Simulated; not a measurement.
# C₄H₁₂OSi: one molecule under many settings, part 2 of 2

Gaussian basis; the settings change from run to run. The steps go on from the part before.

## 8. wB97X-V/aug-pcseg-2

Options: multiplicity 3, density fitting with cc-pVTZ-jkfit, the search for lower states set to off.

The input, in.yaml:

```yaml
crystal:
  periodic: [false, false, false]
  atoms:
    - {symbol: C, position_ang: [0.080617, -1.541435, 0.092048]}
    - {symbol: C, position_ang: [0.374802, -0.082745, -0.224348]}
    - {symbol: C, position_ang: [1.860522, 0.120441, -0.465100]}
    - {symbol: C, position_ang: [-0.428832, 0.381070, -1.429942]}
    - {symbol: O, position_ang: [0.056141, 0.729103, 0.908822]}
    - {symbol: Si, position_ang: [-1.375412, 0.963678, 1.667685]}
    - {symbol: H, position_ang: [0.623857, -1.852591, 0.986693]}
    - {symbol: H, position_ang: [-0.986582, -1.701832, 0.264870]}
    - {symbol: H, position_ang: [0.385775, -2.181737, -0.738448]}
    - {symbol: H, position_ang: [2.069659, 1.173801, -0.660925]}
    - {symbol: H, position_ang: [2.198350, -0.468096, -1.320796]}
    - {symbol: H, position_ang: [2.429604, -0.184236, 0.415216]}
    - {symbol: H, position_ang: [-0.249855, 1.441285, -1.620358]}
    - {symbol: H, position_ang: [-0.142781, -0.183539, -2.320003]}
    - {symbol: H, position_ang: [-1.500565, 0.236612, -1.271301]}
    - {symbol: H, position_ang: [-1.939758, -0.299566, 2.220381]}
    - {symbol: H, position_ang: [-1.088549, 1.902247, 2.777821]}
    - {symbol: H, position_ang: [-2.404292, 1.558838, 0.769484]}
basis:
  gaussian: {orbitals: aug-pcseg-2, fitting: {mean_field: cc-pVTZ-jkfit}}
magnetization: {spin_polarized: true, initial_magnetization: 2}
hamiltonian: {xc: {name: wB97X-V}}
scf: {lower_state_search: off}
output: {forces: true}
```

On the command line:

```console
$ dft run in.yaml --threads 4 --pin off --events-out ev --progress --plain --max-ram 11315MiB
```

Output, shortened:

```text
Functional definition: wB97X-V
  name "wB97X-V"
  cite "Mardirossian & Head-Gordon, Phys. Chem. Chem. Phys. 16, 9904 (2014) doi:10.1039/C3CP54374A"
  cite "Becke, J. Chem. Phys. 107, 8554 (1997) doi:10.1063/1.475007"
  cite "Vydrov & Van Voorhis, J. Chem. Phys. 133, 244103 (2010) doi:10.1063/1.3521275"
[...]
      + integral(e_c_pw_opposite_spin*poly(b97_u_opposite, cos0, cos1)) + vv10(b, c)
[...]
876 factors; integrals over basis functions are off by at most 8.2e-1 eV
876 factors; integrals over basis functions are off by at most 1.1e-2 eV
[...]
mean field -14262.26785638 eV, -524.1286764098 hartree, gradient 4.7e-6 eV, S^2 2.009386; 0 other end points of the search recorded, 0 dependent functions left out
[...]
reference -14262.26786311 eV, -524.1286766568 hartree; 30, 28 occupied and 526, 528 virtual orbitals, 876 factors
Total energy: -14262.26786311 eV, -524.1286766568 hartree
[...]
Atom 10 at     2.198350    -0.468096    -1.320796 Å, force    -0.049169    -0.047304    -0.043778 eV/Å
Atom 11 at     2.429604    -0.184236     0.415216 Å, force     0.018195    -0.005133    -0.017435 eV/Å
Atom 12 at    -0.249855     1.441285    -1.620358 Å, force    -0.005276    -0.019969     0.011937 eV/Å
Atom 13 at    -0.142781    -0.183539    -2.320003 Å, force     0.234414    -0.145906     0.061211 eV/Å
Atom 14 at    -1.500565     0.236612    -1.271301 Å, force     0.085501     0.019784     0.028894 eV/Å
Atom 15 at    -1.939758    -0.299566     2.220381 Å, force    -0.034673    -0.390146    -0.276275 eV/Å
Atom 16 at    -1.088549     1.902247     2.777821 Å, force     0.300357    -0.111574    -0.243736 eV/Å
Atom 17 at    -2.404292     1.558838     0.769484 Å, force    -0.087505    -0.183936    -0.431830 eV/Å
Dipole moment:     0.686042    -0.560407    -0.930875 e Å
Checks for a lower state left out: stability, starts, cluster_reference, orbital_swaps, neighbouring_geometries, increment
```

Run time: 75 s. Hardware: 4 threads of Arm Neoverse V2, shared host; peak memory 2.9 GiB.

Largest force 4.489 eV/Å, dipole 6.17 D, ⟨S²⟩ 2.009.

## 9. CAM-B3LYP/def2-SVP

Set apart from the defaults: a grid of angular degree 23, D3(BJ) with three-body dispersion.

in.yaml, as its differences from that of step 8:

```diff
@@ -22,6 +22,4 @@
 basis:
-  gaussian: {orbitals: aug-pcseg-2, fitting: {mean_field: cc-pVTZ-jkfit}}
-magnetization: {spin_polarized: true, initial_magnetization: 2}
-hamiltonian: {xc: {name: wB97X-V}}
-scf: {lower_state_search: off}
+  gaussian: {orbitals: def2-SVP, final_grid: {core_spheres: 8, valence_spheres: 7, degree: 23}}
+hamiltonian: {xc: {name: CAM-B3LYP}, dispersion: d3bjatm}
 output: {forces: true}
```

Launched as before.

Output, shortened:

```text
Functional definition: CAM-B3LYP
  name "CAM-B3LYP"
  cite "Yanai, Tew & Handy, Chem. Phys. Lett. 393, 51 (2004) doi:10.1016/j.cplett.2004.06.011"
  cite "Iikura, Tsuneda, Yanai & Hirao, J. Chem. Phys. 115, 3540 (2001) doi:10.1063/1.1383587"
  cite "Becke, Phys. Rev. A 38, 3098 (1988) doi:10.1103/PhysRevA.38.3098"
  cite "Lee, Yang & Parr, Phys. Rev. B 37, 785 (1988) doi:10.1103/PhysRevB.37.785"
  cite "Vosko, Wilk & Nusair, Can. J. Phys. 58, 1200 (1980) doi:10.1139/p80-159"
[...]
  # Exact exchange under (alpha + beta erf(omega r))/r, Becke's under what is left of 1/r.
[...]
1494 factors; integrals over basis functions are off by at most 1.5e-3 eV
475 factors; integrals over basis functions are off by at most 7.5e-6 eV
[...]
mean field -14259.05794490 eV, -524.0107143385 hartree, gradient 1.9e-5 eV, S^2 0.000000; 0 other end points of the search recorded, 0 dependent functions left out
[...]
Atom 8 at     0.385775    -2.181737    -0.738448 Å, force     0.063936    -0.160874    -0.191580 eV/Å
Atom 9 at     2.069659     1.173801    -0.660925 Å, force     0.036613     0.252459    -0.029662 eV/Å
Atom 10 at     2.198350    -0.468096    -1.320796 Å, force     0.095586    -0.139134    -0.207905 eV/Å
Atom 11 at     2.429604    -0.184236     0.415216 Å, force     0.118457    -0.061067     0.218411 eV/Å
Atom 12 at    -0.249855     1.441285    -1.620358 Å, force     0.035669     0.255127    -0.044393 eV/Å
Atom 13 at    -0.142781    -0.183539    -2.320003 Å, force     0.055804    -0.129996    -0.215808 eV/Å
Atom 14 at    -1.500565     0.236612    -1.271301 Å, force    -0.252258    -0.026367     0.016887 eV/Å
Atom 15 at    -1.939758    -0.299566     2.220381 Å, force    -0.017128    -0.033081     0.025522 eV/Å
Atom 16 at    -1.088549     1.902247     2.777821 Å, force    -0.036618     0.023812     0.042370 eV/Å
Atom 17 at    -2.404292     1.558838     0.769484 Å, force    -0.031623     0.025501    -0.019639 eV/Å
Dipole moment:     0.003616    -0.180576    -0.230718 e Å
```

Run time: 2 s. Hardware: 4 threads of Arm Neoverse V2, shared host.

Largest force 0.596 eV/Å, dipole 1.41 D.

## 10. The runs in one table

| level | charge | multiplicity | geometry | functions | energy (eV) | time |
| --- | --- | --- | --- | --- | --- | --- |
| revPBE0/def2-TZVPD | 0 | 1 | relaxed | 339 | -14267.939 | 64 s |
| RPBE/aug-cc-pVDZ | 1 | 2 | scaled | 250 | -14248.801 | 14 s |
| r2SCAN50/aug-cc-pVDZ | 0 | 1 | shaken, point charge | 250 | -14257.525 | 13 s |
| BLYP/ANO-RCC-VTZP | 0 | 1 | relaxed | 352 | -14289.057 | 13 s |
| HSE06/x2c-TZVPPall | 0 | 1 | relaxed | 365 | -14280.427 | 19 s |
| wB97/STO-3G | 0 | 3 | shaken | 46 | -14070.558 | 20 s |
| wB97X-V/aug-pcseg-2 | 0 | 3 | relaxed | 556 | -14262.268 | 75 s |
| CAM-B3LYP/def2-SVP | 0 | 1 | relaxed | 148 | -14259.392 | 2 s |

## 11. Results

What follows sums up all 2 parts.

```
                                         quantity                      value
                                             runs                          8
                                         quickest    CAM-B3LYP/def2-SVP, 2 s
                                          slowest  wB97X-V/aug-pcseg-2, 75 s
spread of total energies, same state and geometry                    29.7 eV
                  dipole, same state and geometry             1.40 to 1.44 D
```

In words: wB97X-V/aug-pcseg-2 took 38 times as long as CAM-B3LYP/def2-SVP. The jobs differ in tasks and options as well as level. The totals spread over 30 eV; they can't be compared across methods or bases. Some of these runs are scalar-relativistic and others not, which shifts the totals of all-electron atoms past neon by several eV an atom and more; core potentials, where a basis has them, take the core out of the total altogether. At the PBE0-D4/def2-TZVP geometry and in the same state, the sound runs without point charges leave forces up to 0.87 eV/Å (BLYP/ANO-RCC-VTZP). At that geometry and state the dipole changes by 3 % between the lowest and highest value.
